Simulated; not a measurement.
**Be: response to strain**

Aim: deform Be (equal xx and yy strain of -1 %) and compute stress, forces and field gradients with LAPW, PAW and all-electron datasets made for the crystal.

Computed with an electronic-structure code (DFT PBEsol, scalar-relativistic, unless a step's input says otherwise).

### Step 1. The system as given

It takes space group Im-3m (No. 229, cubic). Conventional cell: a = 2.506 Å, b = 2.506 Å, c = 2.506 Å, α = 90.00°, β = 90.00°, γ = 90.00°. Be (site symmetry m-3m) is surrounded by 8 Be at 2.17 Å.

Structure file:

```cif
data_structure
_symmetry_space_group_name_H-M 'Im-3m'
_symmetry_Int_Tables_number 229
_cell_length_a 2.5062
_cell_length_b 2.5062
_cell_length_c 2.5062
_cell_angle_alpha 90.000
_cell_angle_beta 90.000
_cell_angle_gamma 90.000
_cell_volume 15.74
loop_
_atom_site_label
_atom_site_type_symbol
_atom_site_symmetry_multiplicity
_atom_site_Wyckoff_symbol
_atom_site_fract_x
_atom_site_fract_y
_atom_site_fract_z
_atom_site_occupancy
Be1 Be 2 a 0.00000 0.00000 0.00000 1
```

The file gives the conventional cell by its symmetry; the runs use the cell typed in the input.

### Step 2. After the deformation

Space group Im-3m before, I4/mmm after.

### Step 3. LAPW, all electrons

Input file input.yaml:

```yaml
crystal:
  lattice:
    - [-1.2405897418, 1.2405897418, 1.2531209513]
    - [1.2405897418, -1.2405897418, 1.2531209513]
    - [1.2405897418, 1.2405897418, -1.2531209513]
  atoms:
    - { symbol: Be, position: [0.0, 0.0, 0.0] }
kpoints:
  mp_grid: { grid: [23, 23, 23] }
  band_path:
    path:
      - [0.0, 0.0, 0.0]
      - [0.0, 0.0, 0.5]
      - [0.25, 0.25, 0.25]
      - [0.0, 0.5, 0.0]
      - [0.0, 0.0, 0.0]
      - [0.5, 0.5, -0.5]
      - [0.495025, 0.504975, -0.495025]
      - [-0.495025, 0.495025, 0.495025]
      - [0.0, 0.0, 0.0]
    npoints: 5
scf:
  occupations: { method: fermi_dirac, width: 0.03 }
hamiltonian:
  xc: pbesol
  pseudopotentials: { kind: all_electron, lapw: { basis_error: 0.00025 } }
output:
  forces: true
  stress: true
  eigenvalues: true
```

Run with:

```bash
> dft run input.yaml --threads 1 --pin off --max-ram 3072MiB --backend cpu --events-out ev --progress --plain --runs-dir out
```

Output, shortened:

```text
LAPW: plane waves up to 7.245 Å⁻¹, error target 2.5e-4 eV per atom; small_component_spin mean_spin; Be in spheres of 1.078 Å, 4 of its electrons in bands, Dirac shells []
[...]
Pseudopotentials: kind: all_electron
Pseudopotential: Be, LAPW, valence charge 4, Koelling and Harmon's equation, gaussian nucleus
Functional definition: PBEsol
[...]
Crystal: 1 atoms, lattice volume = 7.715 Å³
Basis set: ecut = 199.97627798620601 eV, 55 PW (Γ), exchange–correlation at level 2
Bands: 6, of which v1, the nominal top of the filled ones, is band 2 counted from 1 (1 counted from 0)
Symmetry: 16 space group operations
Space group: I4/mmm (ITA 139), of the structure as read, at distance tolerance 2.0e-5 Å
k-points: 936 of 12167
[...]
SCF iter   1: F=—  HF=-399.410748 eV  |F-HF|=—  |Δ(HF+E_count)|=         —  Δρ=3.19e-3  dr2=3.51e-4  ethr=8.71e-6  ⟨swp⟩=4.0  Hψ=53141  notcnv=0
[...]
SCF iter   4: F=-399.405153 eV  HF=-399.405153 eV  |F-HF|=7.01e-9  |Δ(HF+E_count)|=   2.88e-6  Δρ=7.42e-6  dr2=1.90e-9  ethr=9.97e-9  ⟨swp⟩=2.0  Hψ=15632  notcnv=0
[...]
NSCF: frozen V_eff on 41 k-points
SCF converged after 4 iterations
Free energy (F): -399.405153 eV
[...]
E sigma→0 (E₀):  -399.404941 eV
Entropy (-TS):   -0.000425 eV (-0.425 meV/atom)
Fermi energy:    9.722511 eV
[...]
--- Forces (eV/Å), atoms counted from 1 ---
  atom   1  Be     0.00000000    -0.00000000     0.00000000
[...]
--- Stress (GPa, compression-positive) ---
       -0.157158       0.000000       0.000000
        0.000000      -0.157158      -0.000000
        0.000000      -0.000000       1.518266
  P = ⅓ Tr σ = 0.4013 GPa (4.013 kbar)
--- Band table (eV; the first three rows and the last of 936) ---
  k-point 0: bands = ["-90.3746", "-2.6284", "29.3179", "29.3992", "29.3992", "40.6350"]
[...]
```

Run time: 17 s. Hardware: 1 thread of Arm Neoverse V1, shared host; peak memory 0.36 GiB.

Result: pressure 0.40 GPa; no gap.

### Step 4. PAW with frozen cores

Input file input.yaml:

```yaml
crystal:
  lattice:
    - [-1.2405897418, 1.2405897418, 1.2531209513]
    - [1.2405897418, -1.2405897418, 1.2531209513]
    - [1.2405897418, 1.2405897418, -1.2531209513]
  atoms:
    - { symbol: Be, position: [0.0, 0.0, 0.0] }
kpoints:
  mp_grid: { grid: [23, 23, 23] }
scf:
  occupations: { method: fermi_dirac, width: 0.03 }
hamiltonian:
  xc: pbesol
  pseudopotentials: { kind: paw }
output:
  forces: true
  stress: true
  eigenvalues: true
  efg: { contact_densities: true }
```

Run with:

```bash
> dft run input.yaml --threads 1 --pin off --max-ram 3072MiB --backend cpu --events-out ev --progress --plain --runs-dir out
```

Output, shortened:

```text
[...]
Pseudopotentials: kind: paw
Pseudopotential: Be, paw, valence charge 2, recommended cutoff 420 eV (normal)
[... 1 set-up line as earlier in the session ...]
[...]
Crystal: 1 atoms, lattice volume = 7.715 Å³
Basis set: ecut = 420 eV, 141 PW (Γ), exchange–correlation on 30×30×30 points (8 copies of the dense FFT grid, shifted against one another)
Bands: 5, of which v1, the nominal top of the filled ones, is band 1 counted from 1 (0 counted from 0)
[... 2 set-up lines as earlier in the session ...]
k-points: 936 of 12167
[...]
SCF iter   1: F=—  HF=-90.251354 eV  |F-HF|=—  |Δ(HF+E_count)|=         —  Δρ=7.11e-4  dr2=2.05e-5  ethr=1.77e-3  ⟨swp⟩=4.4  Hψ=44044  notcnv=0
[...]
SCF iter   6: F=-90.251327 eV  HF=-90.251327 eV  |F-HF|=4.26e-14  |Δ(HF+E_count)|=  1.71e-13  Δρ=2.78e-9  dr2=1.65e-16  ethr=1.00e-12  ⟨swp⟩=1.0  Hψ=11464  notcnv=0
[...]
SCF converged after 6 iterations
Free energy (F): -90.251327 eV
[...]
E sigma→0 (E₀):  -90.251114 eV
Entropy (-TS):   -0.000425 eV (-0.425 meV/atom)
Fermi energy:    9.217444 eV
[...]
--- Forces (eV/Å), atoms counted from 1 ---
  atom   1  Be    -0.00000000     0.00000000    -0.00000000
[...]
--- Stress (GPa, compression-positive) ---
       -0.052748       0.000000       0.000000
        0.000000      -0.052748      -0.000000
        0.000000      -0.000000       1.623405
  P = ⅓ Tr σ = 0.5060 GPa (5.060 kbar)
--- PAW observables at the nuclei: V_zz in 10²¹ V/m², potentials from the cell's mean, atoms counted from 1 ---
  atom   1  Be V_zz =    -0.003887   η = 0.0000   by run symmetry: allowed
            electrostatic potential = -242.767620 V   contact ρ = 235.517832 e/Å³
--- Band table (eV; the first three rows and the last of 936) ---
  k-point 0: bands = ["-3.1340", "28.8140", "28.8953", "28.8953", "40.0764"]
[...]
```

Run time: 4 s. Hardware: 1 thread of Arm Neoverse V1, shared host; peak memory 0.33 GiB.

This run gives: pressure 0.51 GPa; no gap.

### Step 5. Datasets made for this crystal

Edit input.yaml of step 4 so:

```diff
@@ -13,3 +13,3 @@
   xc: pbesol
-  pseudopotentials: { kind: paw }
+  pseudopotentials: { kind: all_electron, datasets: crystal }
 output:
```

Run with:

```bash
> dft run input.yaml --threads 1 --pin off --max-ram 3072MiB --backend cpu --events-out ev --progress --plain --runs-dir out
```

Output, shortened:

```text
[...]
[... 1 set-up line as earlier in the session ...]
Pseudopotential: Be, paw, valence charge 2, recommended cutoff 240 eV (normal), Koelling and Harmon's equation, gaussian nucleus
[... 1 set-up line as earlier in the session ...]
[...]
Crystal: 1 atoms, lattice volume = 7.715 Å³
Basis set: ecut = 240 eV, 63 PW (Γ), exchange–correlation on 24×24×24 points (8 copies of the dense FFT grid, shifted against one another)
Bands: 5, of which v1, the nominal top of the filled ones, is band 1 counted from 1 (0 counted from 0)
[... 2 set-up lines as earlier in the session ...]
k-points: 936 of 12167
[...]
SCF iter   1: F=—  HF=-399.221644 eV  |F-HF|=—  |Δ(HF+E_count)|=         —  Δρ=1.99e-2  dr2=8.27e-3  ethr=4.21e-4  ⟨swp⟩=2.9  Hψ=30019  notcnv=0
[...]
Past the cutoffs: a stress includes 0.0002 GPa for waves and charges beyond them, in addition to the slope of what the spheres take
In the spheres:  the bands' charges fall short by 1.9e-7 e at most (sound up to 1e-3)
Fermi energy:    9.722460 eV
[...]
  The terms above E_closure are by the made datasets' own strengths, without shells solved beside the bands.
--- Forces (eV/Å), atoms counted from 1 ---
  atom   1  Be     0.00000000    -0.00000000    -0.00000000
[...]
--- Stress (GPa, compression-positive) ---
       -0.159093       0.000000      -0.000000
        0.000000      -0.159093      -0.000000
       -0.000000      -0.000000       1.516848
  P = ⅓ Tr σ = 0.3996 GPa (3.996 kbar)
--- PAW observables at the nuclei: V_zz in 10²¹ V/m², potentials from the cell's mean, atoms counted from 1 ---
  atom   1  Be V_zz =    -0.003742   η = 0.0000   by run symmetry: allowed
            electrostatic potential = -242.024877 V   contact ρ = 235.549677 e/Å³
--- Band table (eV; the first three rows and the last of 936) ---
  k-point 0: bands = ["-2.6284", "29.3178", "29.3991"]
[...]
```

It took 12 s on 1 thread of Arm Neoverse V1, shared host; peak memory 0.33 GiB.

Read from it: pressure 0.40 GPa; no gap.

### Step 6. Side by side

Stress (GPa, compression positive):

```tsv
method	xx	yy	zz	yz	xz	xy
LAPW	-0.16	-0.16	1.52	0.00	0.00	0.00
PAW	-0.05	-0.05	1.62	0.00	0.00	0.00
crystal datasets	-0.16	-0.16	1.52	0.00	0.00	0.00
```

| method | pressure (GPa) | SCF cycles, all passes |
| --- | --- | --- |
| LAPW | 0.40 | 4 |
| PAW | 0.51 | 6 |
| crystal datasets | 0.40 | 5 |

### Step 7. Summary of results

| quantity | value |
| --- | --- |
| pressure | LAPW 0.40, PAW 0.51, crystal datasets 0.40 GPa |
| largest shear or deviatoric stress (LAPW) | 1.12 GPa |

In words: The largest part of the stress beyond the pressure is 1.12 GPa in size, in the zz component. No run of the undeformed cell stands beside it, so the pressure holds what the given cell had before the change. PAW: stress within 0.11 GPa of LAPW. Crystal datasets: stress within 0.01 GPa of LAPW.
